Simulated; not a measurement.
# Tl3Co: a trial structure relaxed

Aim: relax a trial structure of Tl3Co and see where it ends.

Method: DFT PBE, scalar-relativistic, plane waves, PAW.

1 further run of the same task is left out (it didn't finish).

## Step 1: The system as given

It takes space group Fm-3m (No. 225, cubic). The conventional cell has a = 8.134 Å, b = 8.134 Å, c = 8.134 Å, α = 90.00°, β = 90.00°, γ = 90.00°. Tl (site symmetry -43m) has 4 Tl at 3.52 Å and 4 Co at 3.52 Å in its first shell of neighbours. Tl (site symmetry m-3m) has 8 Tl at 3.52 Å in its first shell of neighbours. Around Co (site symmetry m-3m) lie 8 Tl at 3.52 Å.

As a file:

```cif
data_structure
_symmetry_space_group_name_H-M 'Fm-3m'
_symmetry_Int_Tables_number 225
_cell_length_a 8.1343
_cell_length_b 8.1343
_cell_length_c 8.1343
_cell_angle_alpha 90.000
_cell_angle_beta 90.000
_cell_angle_gamma 90.000
_cell_volume 538.23
loop_
_atom_site_label
_atom_site_type_symbol
_atom_site_symmetry_multiplicity
_atom_site_Wyckoff_symbol
_atom_site_fract_x
_atom_site_fract_y
_atom_site_fract_z
_atom_site_occupancy
Tl1 Tl 8 c 0.25000 0.25000 0.75000 1
Tl2 Tl 4 b 0.50000 0.00000 0.00000 1
Co1 Co 4 a 0.00000 0.00000 0.00000 1
```

Recipe of the guess: species swapped into a database cell of DyMg3 (Fm-3m, No. 225), with Co on the Dy sites and Tl on the Mg sites. The dimensions are guesses.

## Step 2: A first look at the guess

Input file input.yaml:

```yaml
crystal:
  lattice:
    - [0.0, 4.0671623, 4.0671623]
    - [4.0671623, 0.0, 4.0671623]
    - [4.0671623, 4.0671623, 0.0]
  atoms:
    - { symbol: Tl, position: [0.75, 0.75, 0.75] }
    - { symbol: Tl, position: [0.5, 0.5, 0.5] }
    - { symbol: Tl, position: [0.25, 0.25, 0.25] }
    - { symbol: Co, position: [0.0, 0.0, 0.0], spin: 3.0 }
basis:
  ecutwfc: 420
kpoints:
  mp_grid: { grid: [4, 4, 4] }
hamiltonian:
  xc: pbe
scf:
  occupations: { method: gaussian, width: 0.1 }
  lower_state_search: "off"
output:
  forces: true
  stress: true
  eigenvalues: true
  populations: true
magnetization:
  spin_polarized: true
```

Command:

```bash
$ dft run input.yaml --threads 1 --pin off --max-ram 2560MiB --backend cpu --events-out ev --progress --plain --runs-dir out
```

The log of the run (excerpt; [...] marks lines left out):

```text
[...]
SCF converged after 18 iterations
an eigenvalue changed by more than its tolerance at an iteration that met the thresholds in force, so the SCF went on 2 times, its first undamped step at iteration 16: the last check found none over its tolerance
Magnetization: 1.6983 μB (28.8492 up, 27.1508 down)
Absolute magnetization: 2.3703 μB (∫|ρ↑−ρ↓|, with the PAW one-centre terms)
Spin contamination: 0.2133 ħ² per cell (⟨S²⟩ above its minimum at these occupations)
Per-site moments (μB) at R_I (Å): [(-0.04989064457791101, 1.452934672659668), (-0.06541176793994438, 1.452934672659668), (-0.04989064457791134, 1.452934672659668), (2.0182881198343536, 1.452934672659668)]
Free energy (F): -39455.642321 eV
[...]
E sigma→0 (E₀):  -39455.636569 eV
Entropy (-TS):   -0.011502 eV (-2.876 meV/atom)
Fermi energy:    7.470985 eV
[...]
--- Forces (eV/Å), atoms counted from 1 ---
  atom   1  Tl     0.00000000     0.00000000     0.00000000
  atom   2  Tl     0.00000000     0.00000000    -0.00000000
  atom   3  Tl     0.00000000     0.00000000    -0.00000000
  atom   4  Co    -0.00000000     0.00000000     0.00000000
[...]
--- Stress (GPa, compression-positive) ---
       -4.945708      -0.000000      -0.000000
        0.000000      -4.945708      -0.000000
        0.000000       0.000000      -4.945708
  P = ⅓ Tr σ = -4.9457 GPa (-49.457 kbar)
--- Band table (eV; the first three rows and the last of 16) ---
[...]
--- Löwdin populations: 4 sites ---
  site symbol       q [e]    m [muB]
     0     Tl     13.1880    -0.0987
     1     Tl     13.0722    -0.1453
     2     Tl     13.1880    -0.0987
     3     Co     16.4423     2.0515
  spilling = 0.001953 (of n_electrons = 56.000000)
```

Run time: 20 s. Hardware: 1 thread of Intel Xeon at 2.50GHz (Skylake/Cascade Lake), shared host; peak memory 0.44 GiB.

Per atom:

```tsv
atom	moment in the atom's sphere (μB)	Löwdin electrons
Tl1	-0.05	13.19
Tl2	-0.07	13.07
Tl3	-0.05	13.19
Co4	2.02	16.44
```

Read-out: pressure -4.9 GPa, largest force 0.00 eV/Å, gap on this mesh none (metal). A guess like this is first relaxed loosely on the coarse mesh.

## Step 3: Coarse relaxation

input.yaml, as its differences from that of step 2:

```diff
@@ -26 +26,6 @@
   spin_polarized: true
+relax:
+  adjacent_minimum: "off"
+  f_tol: 0.04
+  max_steps: 70
+  cell: { stress_tol: 0.4 }
```

Command:

```bash
$ dft run input.yaml --threads 1 --pin off --max-ram 2560MiB --backend cpu --events-out ev --progress --plain --runs-dir out
```

The log of the run:

```text
Warning: RAYON_NUM_THREADS=1 ignored (pool sized by the plan → 1); use --threads N
Engine: dft, x86_64-unknown-linux-gnu
Pseudopotentials: kind: paw
Pseudopotential: Tl, paw, valence charge 13, recommended cutoff 420 eV (normal), Tl.paw
Pseudopotential: Co, paw, valence charge 17, recommended cutoff 420 eV (normal), Co.paw
Functional definition: PBE
  parameter kappa = 0.804
  parameter beta = 0.06672455060314922
  exchange = pbe_x(kappa = kappa, mu = beta*pi^2/3)
  correlation = pbe_c(beta = beta)
Crystal: 4 atoms, lattice volume = 134.556 Å³
Basis set: ecut = 420 eV, 2685 PW (Γ), exchange–correlation on 80×80×80 points (8 copies of the dense FFT grid, shifted against one another)
Bands: 36, of which v1, the nominal top of the filled ones, is band 28 counted from 1 (27 counted from 0)
Symmetry: 48 space group operations
Space group: Fm-3m (ITA 225), of the structure as read, at distance tolerance 5.1e-5 Å
Magnetic group: BNS 225.116 (UNI 1618), of the structure as read, at distance tolerance 5.1e-5 Å
k-points: 8 of 64
Non-local potential: Tl, projectors of the file, l = 0: 2, l = 1: 2, l = 2: 2, l = 3: 1
Non-local potential: Co, projectors of the file, l = 0: 3, l = 1: 2, l = 2: 3, l = 3: 1
PAW form: soft (Blöchl's): semilocal exchange-correlation on the pseudo side does not see the compensation charge
PAW one-centre angular grid: Tl, 590 points (default); XC on 64 Gauss nodes
PAW one-centre angular grid: Co, 590 points (default); XC on 64 Gauss nodes
Initial density: superposition of atomic densities (chi_scale 0.1, normalization cell)
Starting moments: Σ|m| = 3 μB on 1 of 4 sites
Initial wavefunctions: pseudopotential atomic-orbital guess
Functional: x = pbe(κ = 0.804, μ = 0.2195149727645171), c = pbe(β = 0.06672455060314922)
SCF iter   1: F=—  HF=-39458.930550 eV  |F-HF|=—  |Δ(HF+E_count)|=         —  Δρ=2.07e-1 (↑1.12e-2 ↓2.07e-1)  dr2=5.74e1  dr2_m=1.34e1  M=0.306 μB ∫|m|=0.318 μB  β_m=0.30  ethr=3.10e-3  ⟨swp⟩=5.9  Hψ=2125  notcnv=0
preconditioner: auto → Kerker (q_TF=auto, 2.357 Å⁻¹)  [metal: Δε(μ)=0.024 eV  Ē_g=10.766 eV  σ=0.100 eV  W_gap=0.13  n_scr=26 (ndim 8)  ℏωp=22.2 eV  f_vac=0.000  D(μ)=3.18/eV (n_scr^D=14)]
spin=Collinear: Kerker preconditioning applied to the charge; magnetization (m = ρ↑ − ρ↓) channel mixes plain (no charge-response kernel on spin).
SCF iter   2: F=—  HF=-39462.328724 eV  |F-HF|=—  |Δ(HF+E_count)|=    3.40e0  Δρ=1.88e-1 (↑1.16e-1 ↓1.88e-1)  dr2=1.02e2  dr2_m=1.73e0  M=4.291 μB ∫|m|=4.571 μB  β_m=0.30  ethr=3.10e-3  ⟨swp⟩=3.6  Hψ=1407  notcnv=0  defer=36
SCF iter   3: F=—  HF=-39455.214550 eV  |F-HF|=—  |Δ(HF+E_count)|=    7.11e0  Δρ=4.37e-2 (↑4.37e-2 ↓4.20e-2)  dr2=4.43e-1  dr2_m=2.22e0  M=1.657 μB ∫|m|=2.522 μB  β_m=0.30  ethr=3.10e-3  ⟨swp⟩=3.0  Hψ=1353  notcnv=0  defer=39
Mixer restart at iter 3: flushing history
spin-set hold released at iteration 3 (the charge has settled, or the pull on large starting moments outlasts its swing): the magnetisation degrees of freedom join the quasi-Newton model from the next iteration; the mixer history was flushed
SCF iter   4: F=—  HF=-39455.307427 eV  |F-HF|=—  |Δ(HF+E_count)|=   9.29e-2  Δρ=3.40e-2 (↑3.11e-2 ↓3.40e-2)  dr2=3.84e-1  dr2_m=1.28e0  M=1.656 μB ∫|m|=2.409 μB  β_m=0.65  ethr=7.92e-4  ⟨swp⟩=1.8  Hψ=747  notcnv=0  defer=28
SCF iter   5: F=—  HF=-39456.231966 eV  |F-HF|=—  |Δ(HF+E_count)|=   9.25e-1  Δρ=1.31e-1 (↑1.85e-2 ↓1.31e-1)  dr2=2.82e1  dr2_m=4.04e0  M=3.170 μB ∫|m|=3.707 μB  β_m=0.37  ethr=6.86e-4  ⟨swp⟩=3.0  Hψ=995  notcnv=0  defer=32  recentre
SCF iter   6: F=—  HF=-39455.388444 eV  |F-HF|=—  |Δ(HF+E_count)|=   8.44e-1  Δρ=1.52e-2 (↑1.52e-2 ↓1.43e-2)  dr2=8.07e-2  dr2_m=2.51e-1  M=1.656 μB ∫|m|=2.402 μB  β_m=0.68  ethr=6.86e-4  ⟨swp⟩=2.9  Hψ=1100  notcnv=0  defer=27
SCF iter   7: F=—  HF=-39455.513852 eV  |F-HF|=—  |Δ(HF+E_count)|=   1.25e-1  Δρ=9.86e-3 (↑2.98e-3 ↓9.86e-3)  dr2=2.60e-2  dr2_m=3.43e-2  M=1.658 μB ∫|m|=2.392 μB  β_m=0.84  ethr=1.44e-4  ⟨swp⟩=2.0  Hψ=1164  notcnv=0  defer=29
SCF iter   8: F=—  HF=-39455.633122 eV  |F-HF|=—  |Δ(HF+E_count)|=   1.19e-1  Δρ=3.10e-3 (↑1.67e-3 ↓3.10e-3)  dr2=1.18e-2  dr2_m=2.90e-3  M=1.700 μB ∫|m|=2.392 μB  β_m=0.92  ethr=4.64e-5  ⟨swp⟩=2.0  Hψ=1063  notcnv=0  defer=29
SCF iter   9: F=—  HF=-39455.641533 eV  |F-HF|=—  |Δ(HF+E_count)|=   8.41e-3  Δρ=2.58e-3 (↑9.10e-4 ↓2.58e-3)  dr2=1.40e-2  dr2_m=1.08e-3  M=1.705 μB ∫|m|=2.391 μB  β_m=0.80  ethr=2.10e-5  ⟨swp⟩=1.9  Hψ=701  notcnv=0  defer=30
SCF iter  10: F=—  HF=-39455.642225 eV  |F-HF|=—  |Δ(HF+E_count)|=   6.92e-4  Δρ=1.44e-3 (↑1.14e-4 ↓1.44e-3)  dr2=2.81e-3  dr2_m=7.00e-4  M=1.699 μB ∫|m|=2.375 μB  β_m=0.90  ethr=2.10e-5  ⟨swp⟩=1.4  Hψ=559  notcnv=0  defer=30
SCF iter  11: F=—  HF=-39455.642378 eV  |F-HF|=—  |Δ(HF+E_count)|=   1.53e-4  Δρ=8.93e-4 (↑7.41e-5 ↓8.93e-4)  dr2=1.24e-3  dr2_m=2.20e-4  M=1.700 μB ∫|m|=2.374 μB  β_m=0.69  ethr=5.02e-6  ⟨swp⟩=1.0  Hψ=554  notcnv=0  defer=30
SCF iter  12: F=—  HF=-39455.642334 eV  |F-HF|=—  |Δ(HF+E_count)|=   4.38e-5  Δρ=3.13e-4 (↑5.09e-5 ↓3.13e-4)  dr2=1.26e-4  dr2_m=3.91e-5  M=1.699 μB ∫|m|=2.370 μB  β_m=0.80  ethr=2.21e-6  ⟨swp⟩=1.3  Hψ=548  notcnv=0  defer=30
SCF iter  13: F=—  HF=-39455.642326 eV  |F-HF|=—  |Δ(HF+E_count)|=   8.38e-6  Δρ=3.98e-5 (↑1.25e-5 ↓3.98e-5)  dr2=1.54e-6  dr2_m=7.90e-7  M=1.698 μB ∫|m|=2.368 μB  β_m=0.90  ethr=2.25e-7  ⟨swp⟩=1.5  Hψ=555  notcnv=0  defer=30
SCF iter  14: F=—  HF=-39455.642320 eV  |F-HF|=—  |Δ(HF+E_count)|=   5.58e-6  Δρ=1.25e-5 (↑4.29e-6 ↓1.25e-5)  dr2=2.73e-7  dr2_m=3.06e-8  M=1.698 μB ∫|m|=2.367 μB  β_m=0.95  ethr=2.76e-9  ⟨swp⟩=2.0  Hψ=639  notcnv=0  defer=30
iter 15 did not close the SCF: its close was put off until two iterations running show no level that it waits for move by more than its bar (scf_convergence_deferred on its scf_iter line)
SCF iter  15: F=-39455.642320 eV  HF=-39455.642321 eV  |F-HF|=2.65e-8  |Δ(HF+E_count)|=   2.96e-8  Δρ=4.50e-6 (↑1.28e-6 ↓4.50e-6)  dr2=3.70e-8  dr2_m=4.14e-9  M=1.698 μB ∫|m|=2.367 μB  β_m=0.93  ethr=1.79e-10  ⟨swp⟩=10.0  Hψ=2296  notcnv=0
iter 16 did not close the SCF: its close was put off until two iterations running show no level that it waits for move by more than its bar (scf_convergence_deferred on its scf_iter line)
SCF iter  16: F=-39455.642321 eV  HF=-39455.642321 eV  |F-HF|=5.97e-9  |Δ(HF+E_count)|=   1.59e-9  Δρ=2.10e-6 (↑3.95e-7 ↓2.10e-6)  dr2=7.40e-9  dr2_m=1.00e-9  M=1.698 μB ∫|m|=2.367 μB  β_m=0.96  ethr=6.61e-11  ⟨swp⟩=1.9  Hψ=1381  notcnv=0
SCF iter  17: F=-39455.642321 eV  HF=-39455.642321 eV  |F-HF|=3.64e-11  |Δ(HF+E_count)|=  2.76e-10  Δρ=9.03e-8 (↑6.99e-8 ↓9.03e-8)  dr2=3.97e-11  dr2_m=1.56e-12  M=1.698 μB ∫|m|=2.367 μB  ethr=1.32e-11  ⟨swp⟩=1.6  Hψ=1241  notcnv=0
SCF 1 converged in 17 iterations: F = -39455.642321 eV  dr2 = 3.97e-11
relax step   1: F+E_penalty+E_count = -39455.64232051 eV  Δ(F+E_penalty+E_count) = +0.000e0 eV  max|allowed force component| = 5.089e-17 eV/Å  Δτ_max = 0.0000 Å  P = -4.946 GPa  Ω = 134.556 Å³  (17 SCF iters, dr2 threshold 1.00e-7 eV, accepted)
[... 20 lines left out ...]
relax step   2: F+E_penalty+E_count = -39456.12360503 eV  Δ(F+E_penalty+E_count) = -4.813e-1 eV  max|allowed force component| = 9.714e-17 eV/Å  Δτ_max = 0.0000 Å  P = -3.596 GPa  Ω = 117.375 Å³  energy of the carried Pulay correction = +5.123e-3 eV  (9 SCF iters, dr2 threshold 4.00e-7 eV, accepted)
[... 20 lines left out ...]
relax step   3: F+E_penalty+E_count = -39456.32019560 eV  Δ(F+E_penalty+E_count) = -1.966e-1 eV  max|allowed force component| = 8.327e-17 eV/Å  Δτ_max = 0.0000 Å  P = +0.775 GPa  Ω = 100.311 Å³  energy of the carried Pulay correction = +1.096e-2 eV  (11 SCF iters, dr2 threshold 4.00e-7 eV, accepted)
[... 13 lines left out ...]
relax step   4: F+E_penalty+E_count = -39456.32325558 eV  Δ(F+E_penalty+E_count) = -3.060e-3 eV  max|allowed force component| = 1.156e-16 eV/Å  Δτ_max = 0.0000 Å  P = -0.255 GPa  Ω = 102.964 Å³  energy of the carried Pulay correction = +9.995e-3 eV  (7 SCF iters, dr2 threshold 4.00e-7 eV, accepted)
[... 13 lines left out ...]
relax step   5: F+E_penalty+E_count = -39456.31597231 eV  Δ(F+E_penalty+E_count) = +7.283e-3 eV  max|allowed force component| = 1.018e-16 eV/Å  Δτ_max = 0.0000 Å  P = -0.298 GPa  Ω = 102.964 Å³  stress off target by 2.98e-1 GPa  SCF on the basis re-selected at this cell (its energy is not comparable with the rows above)  (7 SCF iters)
basis re-selected at this cell: Δ(F+E_penalty+E_count) = +7.283e-3 eV, ΔP = -0.043 GPa vs the last step (what re-selecting the basis moved, of the pressure what is left beyond the Pulay correction that the steps carried, after the strain that the cell walked since its last selection, with what the two solves' SCF thresholds leave and, on support functions, any second-order correction that the steps lacked; it is no measure of the basis error at this ecutwfc). The dense FFT grid was sized anew with the basis: this SCF ran on 36×36×36 points, the steps before it on 40×40×40, so part of this shift can come from that change (see relax.cell in the input reference). This SCF's stress stands 2.98e-1 GPa from its target on what of the cell is left free (relax.cell.stress_tol is 4.00e-1 GPa) and its largest allowed force component is 1.02e-16 eV/Å (relax.f_tol is 4.00e-2 eV/Å): within both
SCF converged after 7 iterations
Magnetization: 1.6564 μB (28.8282 up, 27.1718 down)
Absolute magnetization: 2.1064 μB (∫|ρ↑−ρ↓|, with the PAW one-centre terms)
Spin contamination: 0.1309 ħ² per cell (⟨S²⟩ above its minimum at these occupations)
Per-site moments (μB) at R_I (Å): [(-0.027421519319423143, 1.3289429507206705), (-0.04566933287201884, 1.3289429507206705), (-0.027421519319423167, 1.3289429507206705), (1.859020494589627, 1.3289429507206705)]
Free energy (F): -39456.315972 eV
Harris-Foulkes:  -39456.315972 eV  (|F-HF|=2.04e-10)
Internal energy: -39456.311791 eV  (E = F + TS)
E sigma→0 (E₀):  -39456.313882 eV
Entropy (-TS):   -0.004181 eV (-1.045 meV/atom)
Fermi energy:    10.661532 eV
--- Per-component energies (eV) ---
  E_band       = -346.740518
  E_kinetic    = 1449.341436
  E_local      = -6525.689389  (includes V_loc(G=0)·N_el)
  E_nonlocal   = 1419.099334
  E_hartree    = 2629.331130
  E_xc         = -846.351882
  E_vxc        = -625.162291  (∫ρ·V_xc dr)
  E_paw        = -32017.232533  (= ΣΔE_a)
  E_vpaw       = -1322.990657  (= ΣTr[D̂ρ^β])
  E_aug_tail   = 0.000148  (compensation charges beyond the density's cutoff)
  E_ewald      = -5564.810035
  E_smearing   = -0.004181  (= −TS)
  E_closure    = 0.000000  (closes the sum)
  Σ components = -39456.315972   (vs F -39456.315972, Δ=0.00e0)
--- Forces (eV/Å), atoms counted from 1 ---
  atom   1  Tl    -0.00000000    -0.00000000    -0.00000000
  atom   2  Tl     0.00000000    -0.00000000    -0.00000000
  atom   3  Tl     0.00000000     0.00000000     0.00000000
  atom   4  Co    -0.00000000    -0.00000000    -0.00000000
  max |Σ_I F_I| component: 7.40e-17 eV/Å
--- Stress (GPa, compression-positive) ---
       -0.297714       0.000000       0.000000
       -0.000000      -0.297714      -0.000000
       -0.000000      -0.000000      -0.297714
  P = ⅓ Tr σ = -0.2977 GPa (-2.977 kbar)
--- Band table (eV; the first three rows and the last of 16) ---
  k-point 0 ↑: bands = ["-85.0523", "-48.3707", "-48.3707", "-48.3707", "-1.3531", "-1.3531", "-1.2885", "-1.2885", "-1.2885", "-1.0229", "-1.0229", "-1.0229", "-0.7542", "-0.7542", "-0.6239", "-0.6239", "-0.6083", "-0.6083", "-0.6083", "0.6844", "6.8324", "8.1028", "8.1028", "8.1781", "8.5252", "8.5252", "8.5252", "11.8889", "11.8889", "11.8889", "12.0782", "12.0782", "12.0782", "13.0564", "13.2645", "13.2645"]
[... 3 lines left out ...]
--- Relaxed structure (4 steps of the walk, 4 accepted, 1 SCFs on fresh bases) ---
  F+E_penalty+E_count = -39456.31597231 eV   max|allowed force component| = 1.018e-16 eV/Å   (the final SCF, on the basis selected at the relaxed cell)
  cell:  # Å, volume = 102.9640 Å³
    - [-6.560291492353072e-34, 3.72007549253932, 3.72007549253932]
    - [3.72007549253932, 4.522142679194836e-34, 3.72007549253932]
    - [3.72007549253932, 3.72007549253932, 8.152595252632945e-34]
  atoms:
    - { symbol: Tl, position: [0.75, 0.75, 0.75] }
    - { symbol: Tl, position: [0.5, 0.5, 0.5] }
    - { symbol: Tl, position: [0.25, 0.25, 0.25] }
    - { symbol: Co, position: [1.6709253706334563e-34, -2.4897404600066034e-34, -1.7227178913468178e-34] }
--- Löwdin populations: 4 sites ---
  site symbol       q [e]    m [muB]
     0     Tl     13.2033    -0.0524
     1     Tl     13.0859    -0.1198
     2     Tl     13.2033    -0.0524
     3     Co     16.3670     1.8874
  spilling = 0.002511 (of n_electrons = 56.000000)
```

It took 56 s on 1 thread of Intel Xeon at 2.50GHz (Skylake/Cascade Lake), shared host; peak memory 0.46 GiB.

The steps of the relaxation:

| step | energy from step 1 (eV/cell) | largest force component (eV/Å) | pressure (GPa) | volume (Å³) |
| --- | --- | --- | --- | --- |
| 1 | 0.0000 | 0.0000 | -4.95 | 134.56 |
| 2 | -0.4813 | 0.0000 | -3.60 | 117.38 |
| 3 | -0.6779 | 0.0000 | 0.78 | 100.31 |
| 4 | -0.6809 | 0.0000 | -0.26 | 102.96 |
| 5 | -0.6737 | 0.0000 | -0.30 | 102.96 |

Step 1 is the start. Step 5 repeats the geometry before it on a plane-wave basis chosen anew for that cell, so its energy need not be comparable with the rows above.

Lengths and angles in the start's conventional setting:

|  | before | after | change |
| --- | --- | --- | --- |
| a (Å) | 8.134 | 7.440 | -8.5 % |
| b (Å) | 8.134 | 7.440 | -8.5 % |
| c (Å) | 8.134 | 7.440 | -8.5 % |
| volume (Å³/atom) | 33.64 | 25.74 | -23.5 % |
| shortest distance (Å) | 3.522 | 3.222 | -8.5 % |
| space group (0.01 Å) | Fm-3m | Fm-3m | same |

The run keeps the 48 symmetry operations of the start, so it could not have lowered the symmetry.

By site:

```tsv
atom	moment in the atom's sphere (μB)	Löwdin electrons
Tl1	-0.03	13.20
Tl2	-0.05	13.09
Tl3	-0.03	13.20
Co4	1.86	16.37
```

(Continued in part 2 of 2.)
